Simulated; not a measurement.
# Li2Se: random displacements

This session takes Li2Se and sets out to see what random moves of the atoms cost.

Method: DFT LDA, scalar-relativistic, plane waves, PAW.

## Step 1: The structure to begin with

The structure is cubic, space group Fm-3m (No. 225). The conventional cell has a = 6.005 Å, b = 6.005 Å, c = 6.005 Å, α = 90.00°, β = 90.00°, γ = 90.00°. Around Li (site symmetry -43m) lie 4 Se at 2.60 Å. Around Se (site symmetry m-3m) lie 8 Li at 2.60 Å.

As a file:

```
CELL_PARAMETERS angstrom
6.00500 0.00000 0.00000
0.00000 -6.00500 0.00000
0.00000 0.00000 -6.00500
ATOMIC_POSITIONS crystal
Li 0.25000 0.25000 0.25000
Li 0.75000 0.75000 0.25000
Li 0.75000 0.25000 0.75000
Li 0.25000 0.75000 0.75000
Li 0.75000 0.75000 0.75000
Li 0.25000 0.25000 0.75000
Li 0.25000 0.75000 0.25000
Li 0.75000 0.25000 0.25000
Se 0.00000 0.50000 0.50000
Se 0.50000 0.00000 0.50000
Se 0.50000 0.50000 0.00000
Se 0.00000 0.00000 0.00000
```

The cell is taken as given, not relaxed at this level.

## Step 2: The reference: the undisturbed cell on the scan's mesh

Contents of input.yaml:

```yaml
crystal:
  lattice:
    - [6.005, 0.0, 0.0]
    - [0.0, -6.005, 0.0]
    - [0.0, 0.0, -6.005]
  atoms:
    - { symbol: Li, position: [0.25, 0.25, 0.25] }
    - { symbol: Li, position: [0.75, 0.75, 0.25] }
    - { symbol: Li, position: [0.75, 0.25, 0.75] }
    - { symbol: Li, position: [0.25, 0.75, 0.75] }
    - { symbol: Li, position: [0.75, 0.75, 0.75] }
    - { symbol: Li, position: [0.25, 0.25, 0.75] }
    - { symbol: Li, position: [0.25, 0.75, 0.25] }
    - { symbol: Li, position: [0.75, 0.25, 0.25] }
    - { symbol: Se, position: [0.0, 0.5, 0.5] }
    - { symbol: Se, position: [0.5, 0.0, 0.5] }
    - { symbol: Se, position: [0.5, 0.5, 0.0] }
    - { symbol: Se, position: [0.0, 0.0, 0.0] }
basis:
  ecutwfc: 420
kpoints:
  mp_grid: { grid: [4, 4, 4] }
hamiltonian:
  xc: lda
scf:
  occupations: { method: gaussian, width: 0.05 }
output:
  forces: true
  stress: true
  eigenvalues: true
```

Command:

```bash
dft run input.yaml --threads 2 --pin off --max-ram 2560MiB --backend cpu --events-out ev --progress --plain --runs-dir out
```

Output (excerpt; [...] marks lines left out):

```text
Warning: RAYON_NUM_THREADS=2 ignored (pool sized by the plan → 2); use --threads N
[...]
Pseudopotentials: kind: paw
Pseudopotential: Li, paw, valence charge 3, recommended cutoff 420 eV (normal), Li.paw
Pseudopotential: Se, paw, valence charge 16, recommended cutoff 420 eV (normal), Se.paw
Functional definition: SPW92
[...]
Crystal: 12 atoms, lattice volume = 216.540 Å³
Basis set: ecut = 420 eV, 4169 PW (Γ)
Bands: 56, of which v1, the nominal top of the filled ones, is band 44 counted from 1 (43 counted from 0)
Symmetry: 192 space group operations
Space group: Fm-3m (ITA 225), of the structure as read, at distance tolerance 6.0e-5 Å
k-points: 10 of 64
[...]
SCF iter   1: F=—  HF=-23161.760290 eV  |F-HF|=—  |Δ(HF+E_count)|=         —  Δρ=5.34e-3  dr2=2.16e-2  ethr=1.77e-3  ⟨swp⟩=8.1  Hψ=2449  notcnv=0  defer=2
[...]
SCF iter   7: F=-23161.718488 eV  HF=-23161.718488 eV  |F-HF|=1.08e-9  |Δ(HF+E_count)|=   2.54e-8  Δρ=2.08e-6  dr2=1.72e-8  ethr=1.14e-10  ⟨swp⟩=6.4  Hψ=1946  notcnv=0
[...]
SCF converged after 7 iterations
Free energy (F): -23161.718488 eV
[...]
E sigma→0 (E₀):  -23161.718488 eV
Fermi energy:    4.579277 eV
[...]
--- Forces (eV/Å), atoms counted from 1 ---
  atom   1  Li    -0.00000000    -0.00000000     0.00000000
  atom   2  Li    -0.00000000     0.00000000     0.00000000
  atom   3  Li     0.00000000    -0.00000000     0.00000000
  atom   4  Li    -0.00000000    -0.00000000    -0.00000000
  atom   5  Li    -0.00000000    -0.00000000    -0.00000000
  atom   6  Li    -0.00000000    -0.00000000     0.00000000
  atom   7  Li    -0.00000000    -0.00000000    -0.00000000
  atom   8  Li     0.00000000    -0.00000000     0.00000000
[...]
--- Stress (GPa, compression-positive) ---
       -2.599090       0.000000      -0.000000
        0.000000      -2.599090      -0.000000
       -0.000000      -0.000000      -2.599090
  P = ⅓ Tr σ = -2.5991 GPa (-25.991 kbar)
--- Band table (eV; the first three rows and the last of 10) ---
[...]
```

It took 4.1 s on 2 threads of Arm Neoverse V2, shared host; peak memory 0.48 GiB.

The cell is repeated 4 times, 12 atoms in all. The reference gives a free energy of -23161.7185 eV, pressure -2.60 GPa, largest force 0.000 eV/Å and gap on the mesh 2.81 eV.

## Step 3: A further run, with the input changed

input.yaml: that of step 2 with these lines changed.

```diff
@@ -21,3 +21,3 @@
 kpoints:
-  mp_grid: { grid: [4, 4, 4] }
+  mp_grid: { grid: [3, 3, 3] }
 hamiltonian:
@@ -28,3 +28,4 @@
   forces: true
+  eigenvalues: true
   stress: true
-  eigenvalues: true
+total_charge: 1
```

Command:

```bash
dft run input.yaml --threads 2 --pin off --max-ram 2560MiB --backend cpu --events-out ev --progress --plain --runs-dir out
```

Output (excerpt; [...] marks lines left out):

```text
Warning: RAYON_NUM_THREADS=2 ignored (pool sized by the plan → 2); use --threads N
[...]
[... 4 set-up lines as earlier in the session ...]
[...]
Crystal: 12 atoms, lattice volume = 216.540 Å³
Basis set: ecut = 420 eV, 4169 PW (Γ)
Bands: 56, of which v1, the nominal top of the filled ones, is band 44 counted from 1 (43 counted from 0)
[... 2 set-up lines as earlier in the session ...]
k-points: 4 of 27
[...]
SCF iter   1: F=—  HF=-23165.450559 eV  |F-HF|=—  |Δ(HF+E_count)|=         —  Δρ=2.44e-2  dr2=1.49e0  ethr=1.77e-3  ⟨swp⟩=7.5  Hψ=925  notcnv=0  defer=1
[...]
SCF iter   7: F=-23164.668660 eV  HF=-23164.668660 eV  |F-HF|=1.96e-10  |Δ(HF+E_count)|=   1.92e-8  Δρ=5.72e-7  dr2=3.45e-10  ethr=4.84e-11  ⟨swp⟩=2.0  Hψ=594  notcnv=0
[...]
SCF converged after 7 iterations
Free energy (F): -23164.668660 eV
[...]
E sigma→0 (E₀):  -23164.665424 eV
Entropy (-TS):   -0.006472 eV (-0.539 meV/atom)
Fermi energy:    2.800591 eV
[...]
--- Forces (eV/Å), atoms counted from 1 ---
  atom   1  Li    -0.00000000     0.00000000    -0.00000000
  atom   2  Li     0.00000000     0.00000000     0.00000000
  atom   3  Li     0.00000000     0.00000000     0.00000000
  atom   4  Li    -0.00000000     0.00000000    -0.00000000
  atom   5  Li     0.00000000     0.00000000     0.00000000
  atom   6  Li     0.00000000     0.00000000     0.00000000
  atom   7  Li     0.00000000    -0.00000000     0.00000000
  atom   8  Li     0.00000000    -0.00000000    -0.00000000
[...]
--- Stress (GPa, compression-positive) ---
        0.678374       0.000000       0.000000
        0.000000       0.678374      -0.000000
       -0.000000       0.000000       0.678374
  P = ⅓ Tr σ = 0.6784 GPa (6.784 kbar)
--- Band table (eV) ---
[...]
```

Run time: 2.2 s. Hardware: 2 threads of Arm Neoverse V2, shared host; peak memory 0.46 GiB.

## Step 4: A look at that input

The program finished normally. Convergence says nothing about whether the input makes sense.

In the input, total_charge is 1. With this charge the calculation describes a differently charged system.

To undo it: delete total_charge (the default then holds).

| run | ending | energy change | pressure (GPa) | gap (eV) | force (eV/Å) | cycles | time |
| --- | --- | --- | --- | --- | --- | --- | --- |
| step 2 | converged | - | -2.6 | 2.81 | 0.00 | 7 | 4.1 s |
| altered | converged | not comparable | 0.7 | 0.00 | 0.00 | 7 | 2.2 s |

A change of charge puts the total energy on another scale; the pressure goes from -2.6 to 0.7 GPa and the Fermi level moves into a band, so no gap parts filled from empty levels (it was 2.81 eV). The k-point mesh changed too. Cost: 2.2 s against 4.1 s.

## Step 5: Setting up random displacements

All atoms are moved at random with no net shift, in some cells together with a random strain.

## Step 6: At rms move = 0.089 Å

Contents of input.yaml:

```yaml
crystal:
  lattice:
    - [6.005, 0.0, 0.0]
    - [0.0, -6.005, 0.0]
    - [0.0, 0.0, -6.005]
  atoms:
    - { symbol: Li, position: [0.2466582909, 0.2520389876, 0.2508362326] }
    - { symbol: Li, position: [0.7599431585, 0.7543914703, 0.2534027976] }
    - { symbol: Li, position: [0.7307845846, 0.2385577842, 0.7489548442] }
    - { symbol: Li, position: [0.2536336446, 0.7531289951, 0.7334238112] }
    - { symbol: Li, position: [0.7404286301, 0.748950436, 0.7598043118] }
    - { symbol: Li, position: [0.2408615336, 0.2535631879, 0.73616242] }
    - { symbol: Li, position: [0.2482086468, 0.7527167545, 0.2606386814] }
    - { symbol: Li, position: [0.7591668055, 0.2446422902, 0.2524058328] }
    - { symbol: Se, position: [-0.0159216662, 0.5094997084, 0.5039400228] }
    - { symbol: Se, position: [0.5079449014, -0.0068786109, 0.4941323975] }
    - { symbol: Se, position: [0.5202922924, 0.4997094626, 0.0024455364] }
    - { symbol: Se, position: [0.0079991778, -0.000320466, 0.0038531116] }
basis:
  ecutwfc: 420
kpoints:
  mp_grid: { grid: [4, 4, 4] }
hamiltonian:
  xc: lda
scf:
  occupations: { method: gaussian, width: 0.05 }
output:
  forces: true
  stress: true
  eigenvalues: true
```

Command:

```bash
dft run input.yaml --threads 2 --pin off --max-ram 2560MiB --backend cpu --events-out ev --progress --plain --runs-dir out
```

Output (excerpt; [...] marks lines left out):

```text
Warning: RAYON_NUM_THREADS=2 ignored (pool sized by the plan → 2); use --threads N
[...]
[... 4 set-up lines as earlier in the session ...]
[...]
Crystal: 12 atoms, lattice volume = 216.540 Å³
Basis set: ecut = 420 eV, 4169 PW (Γ)
Bands: 56, of which v1, the nominal top of the filled ones, is band 44 counted from 1 (43 counted from 0)
Symmetry: 1 space group operations
Space group: P1 (ITA 1), of the structure as read, at distance tolerance 6.0e-5 Å
k-points: 36 of 64 (time reversal used)
[...]
SCF iter   1: F=—  HF=-23161.611795 eV  |F-HF|=—  |Δ(HF+E_count)|=         —  Δρ=5.33e-3  dr2=2.17e-2  ethr=1.77e-3  ⟨swp⟩=8.3  Hψ=9083  notcnv=0  defer=3
[...]
SCF iter   7: F=-23161.569863 eV  HF=-23161.569863 eV  |F-HF|=1.24e-8  |Δ(HF+E_count)|=   6.52e-8  Δρ=2.50e-6  dr2=2.46e-8  ethr=1.14e-10  ⟨swp⟩=7.2  Hψ=7327  notcnv=0
[...]
SCF converged after 7 iterations
Free energy (F): -23161.569863 eV
[...]
E sigma→0 (E₀):  -23161.569863 eV
Fermi energy:    4.524677 eV
[...]
--- Forces (eV/Å), atoms counted from 1 ---
  atom   1  Li     0.11892234    -0.07305656     0.09922382
  atom   2  Li    -0.08152764     0.06392043     0.11863886
  atom   3  Li     0.23626620    -0.12400332    -0.10162358
  atom   4  Li    -0.04896268     0.06667725    -0.30926372
  atom   5  Li     0.18712603    -0.02492608     0.02819689
  atom   6  Li     0.04854774    -0.01576107    -0.19952145
  atom   7  Li     0.07661507     0.09607298     0.24770341
  atom   8  Li    -0.06298898    -0.09469415     0.08283679
[...]
--- Stress (GPa, compression-positive) ---
       -2.506067      -0.068391      -0.017704
       -0.068391      -2.394153      -0.020083
       -0.017704      -0.020083      -2.348706
  P = ⅓ Tr σ = -2.4163 GPa (-24.163 kbar)
--- Band table (eV; the first three rows and the last of 36) ---
[...]
```

It took 20 s on 2 threads of Arm Neoverse V2, shared host; peak memory 0.58 GiB.

## Step 7: rms move = 0.288 Å

Contents of input.yaml:

```yaml
crystal:
  lattice:
    - [5.985442881, 0.0517801402, 0.0259778983]
    - [-0.0517801402, -5.9215720345, -0.1076630259]
    - [-0.0259778983, -0.1076630259, -6.0822081021]
  atoms:
    - { symbol: Li, position: [0.2635820231, 0.2885138941, 0.3044406319] }
    - { symbol: Li, position: [0.7276076874, 0.7361080847, 0.2345438666] }
    - { symbol: Li, position: [0.7108711087, 0.2637895943, 0.7485171089] }
    - { symbol: Li, position: [0.2746211196, 0.7346928468, 0.7076374298] }
    - { symbol: Li, position: [0.7546970224, 0.7721040554, 0.7345790241] }
    - { symbol: Li, position: [0.3172051703, 0.26475642, 0.7398859104] }
    - { symbol: Li, position: [0.2989240304, 0.7562116586, 0.2455125941] }
    - { symbol: Li, position: [0.7361467787, 0.2495141543, 0.2664492605] }
    - { symbol: Se, position: [-0.0028273859, 0.4564291778, 0.5065337464] }
    - { symbol: Se, position: [0.4715156139, -0.0018174659, 0.4987864035] }
    - { symbol: Se, position: [0.4846152098, 0.4798089122, -0.0398543363] }
    - { symbol: Se, position: [-0.0369583785, -0.0001113323, 0.05296836] }
basis:
  ecutwfc: 420
kpoints:
  mp_grid: { grid: [4, 4, 4] }
hamiltonian:
  xc: lda
scf:
  occupations: { method: gaussian, width: 0.05 }
output:
  forces: true
  stress: true
  eigenvalues: true
```

Command:

```bash
dft run input.yaml --threads 2 --pin off --max-ram 2560MiB --backend cpu --events-out ev --progress --plain --runs-dir out
```

Output (excerpt; [...] marks lines left out):

```text
Warning: RAYON_NUM_THREADS=2 ignored (pool sized by the plan → 2); use --threads N
[...]
[... 4 set-up lines as earlier in the session ...]
[...]
Crystal: 12 atoms, lattice volume = 215.484 Å³
Basis set: ecut = 420 eV, 4195 PW (Γ)
Bands: 56, of which v1, the nominal top of the filled ones, is band 44 counted from 1 (43 counted from 0)
[... 2 set-up lines as earlier in the session ...]
k-points: 36 of 64 (time reversal used)
[...]
SCF iter   1: F=—  HF=-23159.820971 eV  |F-HF|=—  |Δ(HF+E_count)|=         —  Δρ=5.43e-3  dr2=2.57e-2  ethr=1.77e-3  ⟨swp⟩=7.7  Hψ=8891  notcnv=0  defer=36
[...]
SCF iter   7: F=-23159.777166 eV  HF=-23159.777166 eV  |F-HF|=3.90e-8  |Δ(HF+E_count)|=   9.42e-8  Δρ=3.25e-6  dr2=4.42e-8  ethr=1.14e-10  ⟨swp⟩=8.7  Hψ=8016  notcnv=0
[...]
SCF converged after 7 iterations
Free energy (F): -23159.777166 eV
[...]
E sigma→0 (E₀):  -23159.777166 eV
Fermi energy:    4.269553 eV
[...]
--- Forces (eV/Å), atoms counted from 1 ---
  atom   1  Li    -0.27043330     0.59006971     1.07551839
  atom   2  Li     0.45097879     0.16208210    -0.10944341
  atom   3  Li     1.25815743     0.54923846    -0.07617959
  atom   4  Li    -0.84202105     0.25848887    -0.56727318
  atom   5  Li     0.32482893     0.09215121    -0.30008302
  atom   6  Li    -1.99909582     1.03853462     0.46902055
  atom   7  Li    -1.15727385    -0.01582057     0.60687221
  atom   8  Li     0.23260837     0.22143530     0.30840796
[...]
--- Stress (GPa, compression-positive) ---
        0.411794      -0.683023       0.453944
       -0.683023       0.787550       0.454328
        0.453944       0.454328      -0.520003
  P = ⅓ Tr σ = 0.2264 GPa (2.264 kbar)
--- Band table (eV; the first three rows and the last of 36) ---
[...]
```

It took 19 s on 2 threads of Arm Neoverse V2, shared host; peak memory 0.58 GiB.

[end of part 1 of 2]
